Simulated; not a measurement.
# MgScAlO4 (ScAlMgO4): the structure under pressure, part 4 of 4

Aim: for MgScAlO4 (ScAlMgO4), follow the structure under pressure.

DFT PBE, scalar-relativistic, plane waves, PAW. Earlier steps stand in the parts before.

### 5 Relaxing cell and atoms: 15 GPa

It takes the final geometry of step 4.

Input file input.yaml:

```yaml
crystal:
  lattice:
    - [1.6052178954, 0.926772984, 8.1935601355]
    - [-1.6052178954, 0.926772984, 8.1935601355]
    - [0.0, -1.853545968, 8.1935601355]
  atoms:
    - { symbol: Mg, position: [0.7827727216, 0.7827727216, 0.7827727216] }
    - { symbol: Sc, position: [0.9958630275, 0.9958630275, 0.9958630275] }
    - { symbol: Al, position: [0.2130965208, 0.2130965208, 0.2130965208] }
    - { symbol: O, position: [0.87902493, 0.87902493, 0.87902493] }
    - { symbol: O, position: [0.1374785691, 0.1374785691, 0.1374785691] }
    - { symbol: O, position: [0.7035855417, 0.7035855417, 0.7035855417] }
    - { symbol: O, position: [0.2878753494, 0.2878753494, 0.2878753494] }
scf:
  occupations: { method: fixed }
output:
  forces: true
  stress: true
  eigenvalues: true
  write_density: true
  write_potential: true
  elf: true
  volumetric_format: npy
hamiltonian:
  xc: pbe
kpoints:
  mp_grid: { grid: [6, 6, 6] }
basis:
  ecutwfc: 600
relax:
  f_tol: 0.002
  max_steps: 60
  cell: { stress_tol: 0.05, p_target: 15.0 }
```

Started as:

```console
$ dft run input.yaml --threads 4 --pin off --max-ram 10240MiB --backend cpu --events-out ev --progress --plain --runs-dir out
```

Output:

```text
Warning: RAYON_NUM_THREADS=4 ignored (pool sized by the plan → 4); use --threads N
basis.fft_grid_basis auto: the FFT boxes are laid along the combinations [[1, -1, 0], [0, 1, 0], [0, -1, 1]] of the cell's own vectors, 3.210, 8.401 and 3.210 Å long. The dense box has 27×72×27 points. Along the cell's own vectors, as sized, it would have 72×72×72, 7.11 times as many. Of the 6 symmetry operations that the crystal satisfies within crystal.symmetry.tolerance (time reversal apart; of a slab, those that keep its plane) the dense box along the cell's own vectors carries 6, and the one as laid loses 4 of those. basis.fft_grid_basis: typed keeps the cell's own vectors: state it where this run's energies or levels are differenced outside the engine with another run's, or held beside a run that keeps those vectors. Those combinations have planes normal to reciprocal vector 3, as the cell's own vectors have. Each planar average written beside output.write_density, output.write_potential has a row for each plane of the box: 27. The volumetric files lie along those combinations, not along the cell's own vectors: a cube or XSF file states them, and fields.json those of NumPy files.
Engine: dft, x86_64-unknown-linux-gnu
Pseudopotentials: kind: paw
Pseudopotential: Mg, paw, valence charge 10, recommended cutoff 420 eV (normal), Mg.paw
Pseudopotential: Sc, paw, valence charge 11, recommended cutoff 420 eV (normal), Sc.paw
Pseudopotential: Al, paw, valence charge 3, recommended cutoff 420 eV (normal), Al.paw
Pseudopotential: O, paw, valence charge 6, recommended cutoff 420 eV (normal), O.paw
Functional definition: PBE
  parameter kappa = 0.804
  parameter beta = 0.06672455060314922
  exchange = pbe_x(kappa = kappa, mu = beta*pi^2/3)
  correlation = pbe_c(beta = beta)
Crystal: 7 atoms, lattice volume = 73.136 Å³
Basis set: ecut = 600 eV, 2427 PW (Γ), FFT grids on a1−a2, a2, −a2+a3, exchange–correlation on 54×144×54 points (8 copies of the dense FFT grid, shifted against one another)
Bands: 31, of which v1, the nominal top of the filled ones, is band 24 counted from 1 (23 counted from 0)
Symmetry: 6 space group operations
Space group: R3m (ITA 160), of the structure as read, at distance tolerance 4.2e-5 Å
k-points: 32 of 216 (time reversal used)
Non-local potential: Mg, projectors of the file, l = 0: 3, l = 1: 2, l = 2: 1
Non-local potential: Sc, projectors of the file, l = 0: 3, l = 1: 2, l = 2: 3, l = 3: 1
Non-local potential: Al, projectors of the file, l = 0: 2, l = 1: 2, l = 2: 1
Non-local potential: O, projectors of the file, l = 0: 2, l = 1: 2, l = 2: 1
PAW form: soft (Blöchl's): semilocal exchange-correlation on the pseudo side does not see the compensation charge
PAW one-centre angular grid: Mg, 110 points (default); XC on 64 Gauss nodes
PAW one-centre angular grid: Sc, 590 points (default); XC on 64 Gauss nodes
PAW one-centre angular grid: Al, 110 points (default); XC on 64 Gauss nodes
PAW one-centre angular grid: O, 110 points (default); XC on 64 Gauss nodes
Initial density: superposition of atomic densities (neutral atoms: chi_scale 0, normalization atom), corrected by the library's trained network
Initial wavefunctions: pseudopotential atomic-orbital guess
Functional: x = pbe(κ = 0.804, μ = 0.2195149727645171), c = pbe(β = 0.06672455060314922)
SCF iter   1: F=—  HF=-6878.434461 eV  |F-HF|=—  |Δ(HF+E_count)|=         —  Δρ=2.45e-3  dr2=4.89e-3  ethr=1.77e-3  ⟨swp⟩=4.1  Hψ=3756  notcnv=0  defer=120
preconditioner: auto → Resta (q_TF=auto, 2.543 Å⁻¹)  ε∞=3.9  [insulator: Δε(μ)=4.636 eV  Ē_g=15.755 eV  n_scr=24 (ndim 8)  ℏωp=26.8 eV  f_vac=0.009  ε∞_Penn≈3.9]
SCF iter   2: F=—  HF=-6878.433323 eV  |F-HF|=—  |Δ(HF+E_count)|=   1.14e-3  Δρ=1.09e-3  dr2=7.76e-4  ethr=1.02e-5  ⟨swp⟩=2.1  Hψ=1748  notcnv=0  defer=157
SCF iter   3: F=—  HF=-6878.433377 eV  |F-HF|=—  |Δ(HF+E_count)|=   5.38e-5  Δρ=4.84e-4  dr2=1.99e-4  ethr=1.62e-6  ⟨swp⟩=2.0  Hψ=1318  notcnv=0  defer=149
SCF iter   4: F=—  HF=-6878.433428 eV  |F-HF|=—  |Δ(HF+E_count)|=   5.10e-5  Δρ=1.47e-4  dr2=1.36e-5  ethr=4.15e-7  ⟨swp⟩=2.0  Hψ=1419  notcnv=0  defer=139
SCF iter   5: F=—  HF=-6878.433413 eV  |F-HF|=—  |Δ(HF+E_count)|=   1.54e-5  Δρ=7.13e-5  dr2=3.32e-6  ethr=2.84e-8  ⟨swp⟩=2.0  Hψ=1470  notcnv=0  defer=69
SCF iter   6: F=—  HF=-6878.433413 eV  |F-HF|=—  |Δ(HF+E_count)|=   5.08e-7  Δρ=2.01e-5  dr2=2.55e-7  ethr=6.92e-9  ⟨swp⟩=2.0  Hψ=1403  notcnv=0  defer=69
SCF iter   7: F=-6878.433413 eV  HF=-6878.433413 eV  |F-HF|=9.41e-9  |Δ(HF+E_count)|=   1.68e-7  Δρ=5.88e-6  dr2=2.01e-8  ethr=2.08e-10  ⟨swp⟩=13.9  Hψ=7780  notcnv=0
SCF 1 converged in 7 iterations: F = -6878.433413 eV  dr2 = 2.01e-8
relax step   1: F+E_penalty+E_count = -6878.43341341 eV  Δ(F+E_penalty+E_count) = +0.000e0 eV  max|allowed force component| = 1.729e-3 eV/Å  Δτ_max = 0.0000 Å  P = +10.001 GPa  Ω = 73.136 Å³  (7 SCF iters, dr2 threshold 1.00e-7 eV, accepted)
Crystal: 7 atoms, lattice volume = 72.077 Å³
Basis set: ecut = 600 eV, 2397 PW (Γ), FFT grids on a1−a2, a2, −a2+a3, exchange–correlation on 54×144×54 points (8 copies of the dense FFT grid, shifted against one another)
Initial density: handed on by an earlier stage of this run
Initial wavefunctions: those handed on with the density
iter 1 solved again at ethr=1.19e-5 eV; its pass at ethr=3.10e-3 eV (dr2=5.72e-3 eV) is discarded
SCF iter   1: F=—  HF=-6878.358377 eV  |F-HF|=—  |Δ(HF+E_count)|=         —  Δρ=2.45e-3  dr2=5.83e-3  ethr=1.19e-5  ⟨swp⟩=1.0  Hψ=4121  notcnv=0  defer=117
preconditioner: auto → Resta (q_TF=auto, 2.550 Å⁻¹)  ε∞=3.9  [insulator: Δε(μ)=4.726 eV  Ē_g=15.869 eV  n_scr=24 (ndim 8)  ℏωp=27.0 eV  f_vac=0.008  ε∞_Penn≈3.9]
SCF iter   2: F=—  HF=-6878.356913 eV  |F-HF|=—  |Δ(HF+E_count)|=   1.46e-3  Δρ=7.99e-4  dr2=1.00e-3  ethr=1.19e-5  ⟨swp⟩=2.1  Hψ=1381  notcnv=0  defer=157
SCF iter   3: F=—  HF=-6878.356702 eV  |F-HF|=—  |Δ(HF+E_count)|=   2.11e-4  Δρ=4.23e-4  dr2=2.46e-4  ethr=2.09e-6  ⟨swp⟩=2.0  Hψ=1346  notcnv=0  defer=157
SCF iter   4: F=—  HF=-6878.356657 eV  |F-HF|=—  |Δ(HF+E_count)|=   4.56e-5  Δρ=1.77e-4  dr2=2.07e-5  ethr=5.12e-7  ⟨swp⟩=2.0  Hψ=1384  notcnv=0  defer=97
SCF iter   5: F=—  HF=-6878.356662 eV  |F-HF|=—  |Δ(HF+E_count)|=   4.95e-6  Δρ=8.14e-5  dr2=4.09e-6  ethr=4.30e-8  ⟨swp⟩=2.0  Hψ=1479  notcnv=0  defer=125
SCF iter   6: F=-6878.356663 eV  HF=-6878.356663 eV  |F-HF|=1.71e-7  |Δ(HF+E_count)|=   1.14e-6  Δρ=2.34e-5  dr2=4.17e-7  ethr=1.46e-9  ⟨swp⟩=11.8  Hψ=8315  notcnv=0
SCF 2 converged in 6 iterations: F = -6878.356663 eV  dr2 = 4.17e-7
relax step   2: F+E_penalty+E_count = -6878.35666306 eV  Δ(F+E_penalty+E_count) = +7.675e-2 eV  max|allowed force component| = 1.351e-1 eV/Å  Δτ_max = 0.0059 Å  P = +13.112 GPa  Ω = 72.077 Å³  energy of the carried Pulay correction = +1.571e-4 eV  (6 SCF iters, dr2 threshold 7.00e-7 eV, accepted)
Crystal: 7 atoms, lattice volume = 71.402 Å³
Basis set: ecut = 600 eV, 2385 PW (Γ), FFT grids on a1−a2, a2, −a2+a3, exchange–correlation on 54×144×54 points (8 copies of the dense FFT grid, shifted against one another)
iter 1 solved again at ethr=4.80e-6 eV; its pass at ethr=3.10e-3 eV (dr2=2.30e-3 eV) is discarded
SCF iter   1: F=—  HF=-6878.298698 eV  |F-HF|=—  |Δ(HF+E_count)|=         —  Δρ=1.72e-3  dr2=2.11e-3  ethr=4.80e-6  ⟨swp⟩=2.9  Hψ=4141  notcnv=0  defer=122
preconditioner: auto → Resta (q_TF=auto, 2.554 Å⁻¹)  ε∞=3.9  [insulator: Δε(μ)=4.736 eV  Ē_g=15.934 eV  n_scr=24 (ndim 8)  ℏωp=27.1 eV  f_vac=0.008  ε∞_Penn≈3.9]
SCF iter   2: F=—  HF=-6878.298176 eV  |F-HF|=—  |Δ(HF+E_count)|=   5.23e-4  Δρ=5.57e-4  dr2=2.47e-4  ethr=4.40e-6  ⟨swp⟩=2.0  Hψ=1439  notcnv=0  defer=150
SCF iter   3: F=—  HF=-6878.298127 eV  |F-HF|=—  |Δ(HF+E_count)|=   4.84e-5  Δρ=2.82e-4  dr2=7.79e-5  ethr=5.16e-7  ⟨swp⟩=2.0  Hψ=1286  notcnv=0  defer=142
SCF iter   4: F=—  HF=-6878.298130 eV  |F-HF|=—  |Δ(HF+E_count)|=   2.61e-6  Δρ=1.25e-4  dr2=9.83e-6  ethr=1.62e-7  ⟨swp⟩=2.0  Hψ=1294  notcnv=0  defer=157
SCF iter   5: F=—  HF=-6878.298131 eV  |F-HF|=—  |Δ(HF+E_count)|=   8.76e-7  Δρ=4.57e-5  dr2=1.37e-6  ethr=2.05e-8  ⟨swp⟩=2.0  Hψ=1449  notcnv=0  defer=157
SCF iter   6: F=-6878.298131 eV  HF=-6878.298131 eV  |F-HF|=6.78e-8  |Δ(HF+E_count)|=   7.29e-7  Δρ=1.27e-5  dr2=1.24e-7  ethr=1.46e-9  ⟨swp⟩=12.9  Hψ=7869  notcnv=0
SCF 3 converged in 6 iterations: F = -6878.298131 eV  dr2 = 1.24e-7
relax step   3: F+E_penalty+E_count = -6878.29813148 eV  Δ(F+E_penalty+E_count) = +5.853e-2 eV  max|allowed force component| = 3.876e-2 eV/Å  Δτ_max = 0.0107 Å  P = +15.122 GPa  Ω = 71.402 Å³  energy of the carried Pulay correction = +2.578e-4 eV  (6 SCF iters, dr2 threshold 7.00e-7 eV, accepted)
[... 8 lines left out ...]
relax step   4: F+E_penalty+E_count = -6878.30168720 eV  Δ(F+E_penalty+E_count) = -3.556e-3 eV  max|allowed force component| = 1.231e-2 eV/Å  Δτ_max = 0.0019 Å  P = +15.011 GPa  Ω = 71.438 Å³  energy of the carried Pulay correction = +2.526e-4 eV  (4 SCF iters, dr2 threshold 9.39e-8 eV, accepted)
[... 10 lines left out ...]
relax step   5: F+E_penalty+E_count = -6878.30143360 eV  Δ(F+E_penalty+E_count) = +2.536e-4 eV  max|allowed force component| = 1.949e-2 eV/Å  Δτ_max = 0.0025 Å  P = +15.011 GPa  Ω = 71.436 Å³  energy of the carried Pulay correction = +2.531e-4 eV  (6 SCF iters, dr2 threshold 9.48e-9 eV, accepted)
[... 8 lines left out ...]
relax step   6: F+E_penalty+E_count = -6878.30187538 eV  Δ(F+E_penalty+E_count) = -4.418e-4 eV  max|allowed force component| = 5.683e-3 eV/Å  Δτ_max = 0.0010 Å  P = +14.996 GPa  Ω = 71.440 Å³  energy of the carried Pulay correction = +2.524e-4 eV  (4 SCF iters, dr2 threshold 2.38e-8 eV, accepted)
[... 9 lines left out ...]
relax step   7: F+E_penalty+E_count = -6878.30172839 eV  Δ(F+E_penalty+E_count) = +1.470e-4 eV  max|allowed force component| = 1.658e-3 eV/Å  Δτ_max = 0.0002 Å  P = +15.000 GPa  Ω = 71.439 Å³  energy of the carried Pulay correction = +2.527e-4 eV  (5 SCF iters, dr2 threshold 2.02e-9 eV, accepted)
Initial wavefunctions: pseudopotential atomic-orbital guess (no wavefunctions were taken with the density)
iter 1 solved again at ethr=1.16e-8 eV; its pass at ethr=3.10e-3 eV (dr2=5.56e-6 eV) is discarded
SCF iter   1: F=—  HF=-6878.301488 eV  |F-HF|=—  |Δ(HF+E_count)|=         —  Δρ=2.92e-5  dr2=5.58e-8  ethr=1.16e-8  ⟨swp⟩=3.9  Hψ=6674  notcnv=0  defer=154
preconditioner: auto → Resta (q_TF=auto, 2.553 Å⁻¹)  ε∞=3.9  [insulator: Δε(μ)=4.741 eV  Ē_g=15.932 eV  n_scr=24 (ndim 8)  ℏωp=27.1 eV  f_vac=0.009  ε∞_Penn≈3.9]
SCF iter   2: F=—  HF=-6878.301476 eV  |F-HF|=—  |Δ(HF+E_count)|=   1.26e-5  Δρ=1.57e-5  dr2=1.83e-8  ethr=1.16e-10  ⟨swp⟩=2.2  Hψ=1698  notcnv=0  defer=96
SCF iter   3: F=—  HF=-6878.301476 eV  |F-HF|=—  |Δ(HF+E_count)|=   7.56e-8  Δρ=4.65e-6  dr2=3.58e-9  ethr=3.81e-11  ⟨swp⟩=2.0  Hψ=1437  notcnv=0  defer=96
SCF iter   4: F=—  HF=-6878.301476 eV  |F-HF|=—  |Δ(HF+E_count)|=   5.12e-9  Δρ=6.19e-7  dr2=1.54e-10  ethr=7.45e-12  ⟨swp⟩=2.0  Hψ=1437  notcnv=0  defer=96
SCF iter   5: F=-6878.301476 eV  HF=-6878.301476 eV  |F-HF|=1.82e-12  |Δ(HF+E_count)|=  5.55e-11  Δρ=2.59e-7  dr2=2.57e-11  ethr=1.00e-12  ⟨swp⟩=11.8  Hψ=6151  notcnv=0
SCF 8 converged in 5 iterations: F = -6878.301476 eV  dr2 = 2.57e-11
relax step   8: F+E_penalty+E_count = -6878.30147561 eV  Δ(F+E_penalty+E_count) = +2.528e-4 eV  max|allowed force component| = 1.663e-3 eV/Å  Δτ_max = 0.0000 Å  P = +14.999 GPa  Ω = 71.439 Å³  stress off target by 2.69e-3 GPa  SCF on the basis re-selected at this cell (its energy is not comparable with the rows above)  (5 SCF iters)
basis re-selected at this cell: Δ(F+E_penalty+E_count) = +2.528e-4 eV, ΔP = -0.001 GPa vs the last step (what re-selecting the basis moved, of the pressure what is left beyond the Pulay correction that the steps carried, after the strain that the cell walked since its last selection, with what the two solves' SCF thresholds leave and, on support functions, any second-order correction that the steps lacked; it is no measure of the basis error at this ecutwfc). This SCF's stress stands 2.69e-3 GPa from its target on what of the cell is left free (relax.cell.stress_tol is 5.00e-2 GPa) and its largest allowed force component is 1.66e-3 eV/Å (relax.f_tol is 2.00e-3 eV/Å): within both
SCF converged after 5 iterations
Free energy (F): -6878.301476 eV
Harris-Foulkes:  -6878.301476 eV  (|F-HF|=1.82e-12)
Internal energy: -6878.301476 eV  (E = F + TS)
E sigma→0 (E₀):  -6878.301476 eV
Fermi energy:    7.849250 eV
--- Per-component energies (eV) ---
  E_band       = -432.412786
  E_kinetic    = 1084.434390
  E_local      = -3726.857915  (includes V_loc(G=0)·N_el)
  E_nonlocal   = 375.866641
  E_hartree    = 1353.384245
  E_xc         = -477.410379
  E_vxc        = -584.451285  (∫ρ·V_xc dr)
  E_paw        = -2347.387845  (= ΣΔE_a)
  E_vpaw       = -288.175693  (= ΣTr[D̂ρ^β])
  E_aug_tail   = 0.002510  (compensation charges beyond the density's cutoff)
  E_ewald      = -3140.333123
  E_smearing   = -0.000000  (= −TS)
  E_closure    = -0.000000  (closes the sum)
  Σ components = -6878.301476   (vs F -6878.301476, Δ=0.00e0)
--- Forces (eV/Å), atoms counted from 1 ---
  atom   1  Mg     0.00000000    -0.00000000     0.00077151
  atom   2  Sc     0.00000000     0.00000000    -0.00022235
  atom   3  Al    -0.00000000     0.00000000    -0.00166269
  atom   4  O      0.00000000    -0.00000000     0.00028705
  atom   5  O      0.00000000    -0.00000000    -0.00035860
  atom   6  O      0.00000000     0.00000000    -0.00006001
  atom   7  O      0.00000000    -0.00000000     0.00124838
  max |Σ_I F_I| component: 3.30e-6 eV/Å
--- Stress (GPa, compression-positive) ---
       14.997312       0.000000      -0.000000
        0.000000      14.997312      -0.000000
       -0.000000      -0.000000      15.002551
  P = ⅓ Tr σ = 14.9991 GPa (149.991 kbar)
--- Band table (eV; the first three rows and the last of 32) ---
  k-point 0: bands = ["-63.7507", "-39.0786", "-30.5235", "-30.4995", "-30.4995", "-17.9239", "-17.4911", "-17.4911", "-10.6435", "-8.8694", "-8.5381", "-7.5687", "3.1866", "4.7355", "4.7355", "4.7956", "5.4367", "5.4367", "5.4911", "6.8857", "6.8857", "7.5915", "7.5915", "7.8492", "12.6210", "13.0240", "13.0240", "13.7225", "15.4356", "16.1186", "16.1186"]
  k-point 1: bands = ["-63.7500", "-39.0610", "-30.5226", "-30.5101", "-30.5019", "-17.8776", "-17.6745", "-17.5208", "-10.4323", "-8.6697", "-8.4315", "-7.7040", "3.3913", "3.6291", "4.5546", "4.6359", "5.2198", "5.6141", "6.1973", "6.7586", "6.8311", "6.9297", "7.3834", "7.7183", "12.9202", "13.3974", "13.6172", "13.7839", "14.9651", "16.0912", "16.4915"]
  k-point 2: bands = ["-63.7486", "-39.0256", "-30.5330", "-30.5190", "-30.5067", "-18.0259", "-17.7717", "-17.5795", "-9.9498", "-8.4261", "-8.3068", "-7.7819", "2.2779", "3.8170", "4.2314", "4.4177", "5.0067", "5.5303", "5.9241", "6.5297", "6.6427", "6.9046", "7.1633", "7.5257", "12.7211", "13.7888", "14.0000", "14.7688", "15.3774", "16.1505", "16.4774"]
  k-point 31: bands = ["-63.7507", "-39.0786", "-30.5235", "-30.4995", "-30.4995", "-17.9240", "-17.4911", "-17.4911", "-10.6234", "-9.0684", "-8.2621", "-7.6673", "3.4883", "3.9921", "4.7409", "4.7409", "5.4236", "5.4236", "6.5154", "6.9064", "6.9064", "7.2198", "7.5778", "7.5778", "13.0272", "13.0272", "13.0973", "13.7360", "14.6201", "16.1133", "16.1133"]
--- Relaxed structure (7 steps of the walk, 7 accepted, 1 SCFs on fresh bases) ---
  F+E_penalty+E_count = -6878.30147561 eV   max|allowed force component| = 1.663e-3 eV/Å   (the final SCF, on the basis selected at the relaxed cell)
  cell:  # Å, volume = 71.4386 Å³
    - [1.5934033305314361, 0.9199518418099705, 8.122524777070902]
    - [-1.5934033305314361, 0.9199518418099705, 8.122524777070902]
    - [5.365451340768924e-18, -1.839903683619941, 8.122524777070902]
  atoms:
    - { symbol: Mg, position: [0.782816942561296, 0.782816942561296, 0.782816942561296] }
    - { symbol: Sc, position: [0.996058152101115, 0.996058152101115, 0.996058152101115] }
    - { symbol: Al, position: [0.21301750963387672, 0.21301750963387672, 0.21301750963387672] }
    - { symbol: O, position: [0.8789148203645547, 0.8789148203645547, 0.8789148203645547] }
    - { symbol: O, position: [0.13719688932944257, 0.13719688932944257, 0.13719688932944257] }
    - { symbol: O, position: [0.7037932537768498, 0.7037932537768498, 0.7037932537768498] }
    - { symbol: O, position: [0.28789909233286515, 0.28789909233286515, 0.28789909233286515] }
```

Run time: 18 s. Hardware: 4 threads of Intel Xeon Platinum 8488C (Sapphire Rapids), shared host; peak memory 0.57 GiB.

Relaxation path:

```csv
step,energy from step 1 (eV/cell),largest force component (eV/Å),pressure (GPa),volume (Å³)
1,0.0000,0.0017,10.00,73.14
2,0.0768,0.1351,13.11,72.08
3,0.1353,0.0388,15.12,71.40
4,0.1317,0.0123,15.01,71.44
5,0.1320,0.0195,15.01,71.44
6,0.1315,0.0057,15.00,71.44
7,0.1317,0.0017,15.00,71.44
8,0.1319,0.0017,15.00,71.44
```

Step 1 is the start. Step 8 repeats the geometry before it on a plane-wave basis chosen anew for that cell, so its energy need not be comparable with the rows above.

Lengths and angles in the start's conventional setting:

«Before» is this run's own start.

|  | before | after | change |
| --- | --- | --- | --- |
| a (Å) | 3.210 | 3.187 | -0.7 % |
| b (Å) | 3.210 | 3.187 | -0.7 % |
| c (Å) | 24.581 | 24.368 | -0.9 % |
| volume (Å³/atom) | 10.45 | 10.21 | -2.3 % |
| shortest distance (Å) | 1.838 | 1.825 | -0.7 % |
| space group (0.01 Å) | R3m | R3m | same |

Forces and stress were held to the start's 6 operations: a distortion of lower symmetry was not tested.

The maps below are laid out on this run's own conventional cell (a, b, c = 3.187, 3.187, 24.368 Å).

Density in a lattice plane of the grid's cell (edges 3.19 and 24.37 Å, at 0.000 of the third edge), which holds Mg and Sc and Al and O.

Ten even steps from '0' (0.03 e/Å³) to '9' (9.20 e/Å³):
```
000000
310001
100000
910001
000000
720002
000000
000000
000000
000000
000000
000000
000000
620002
000000
000000
620002
000000
000000
740004
```
Columns run along the first of these edges and rows up along the second, over one cell in 6 and 20 even steps from the bottom left corner. Atoms in the plane (fractional): Mg at (0.00, 0.78), Sc at (0.00, 1.00), Al at (0.00, 0.21), O at (0.00, 0.88), O at (0.00, 0.14), O at (0.00, 0.70), O at (0.00, 0.29).

ELF in the same plane.

Ten even steps from ' ' (0.01) to '@' (0.83):
```
    ++%%++  
@@@@--  --@@
@@##......##
==::==%%==::
....      ..
--@@==  ==@@
::    ..    
    ::==::  
  ..##@@##..
    ......  
  ..::::::..
    --==--  
    ......  
**@@--  --@@
@@++......++
    ++##++  
**@@==  ==@@
%%**      **
    ++%%++  
  %%  ..  %%
```
Columns run along the first of these edges and rows up along the second, over one cell in 6 and 20 even steps from the bottom left corner. Atoms in the plane (fractional): Mg at (0.00, 0.78), Sc at (0.00, 1.00), Al at (0.00, 0.21), O at (0.00, 0.88), O at (0.00, 0.14), O at (0.00, 0.70), O at (0.00, 0.29).

Both are smooth fields of the valence electrons: close to the nuclei they are not physical.

Maxima of ELF outside the ion cores: 0.86 in the shell around O, 0.7 Å from O; 0.85 on the O–Al line, 0.8 Å from O.

### 6 Results

What follows sums up all 4 parts.

```
step  volume (Å³/atom)  pressure (GPa)  energy above the lowest (meV/atom)  gap on the mesh (eV)  time
   2             11.04             0.0                                 0.0                  4.27  21 s
   3             10.72             5.0                                 4.8                  4.46  20 s
   4             10.45            10.0                                17.5                  4.62  17 s
   5             10.21            15.0                                36.3                  4.74  18 s
```

```
                           quantity                                                                        value
relaxed cell, step 2 (conventional)  a = 3.267 Å, b = 3.267 Å, c = 25.073 Å, α = 90.00°, β = 90.00°, γ = 120.00°
```

**Reading.** From 5 to 15 GPa the volume falls by 4.8 %, and the gap on the mesh goes from 4.46 eV to 4.74 eV. The space group stays R3m, which the runs' symmetry holds.

The gaps are Kohn-Sham values of a semilocal functional, not quasiparticle or optical gaps. Such gaps usually fall short of the measured ones.
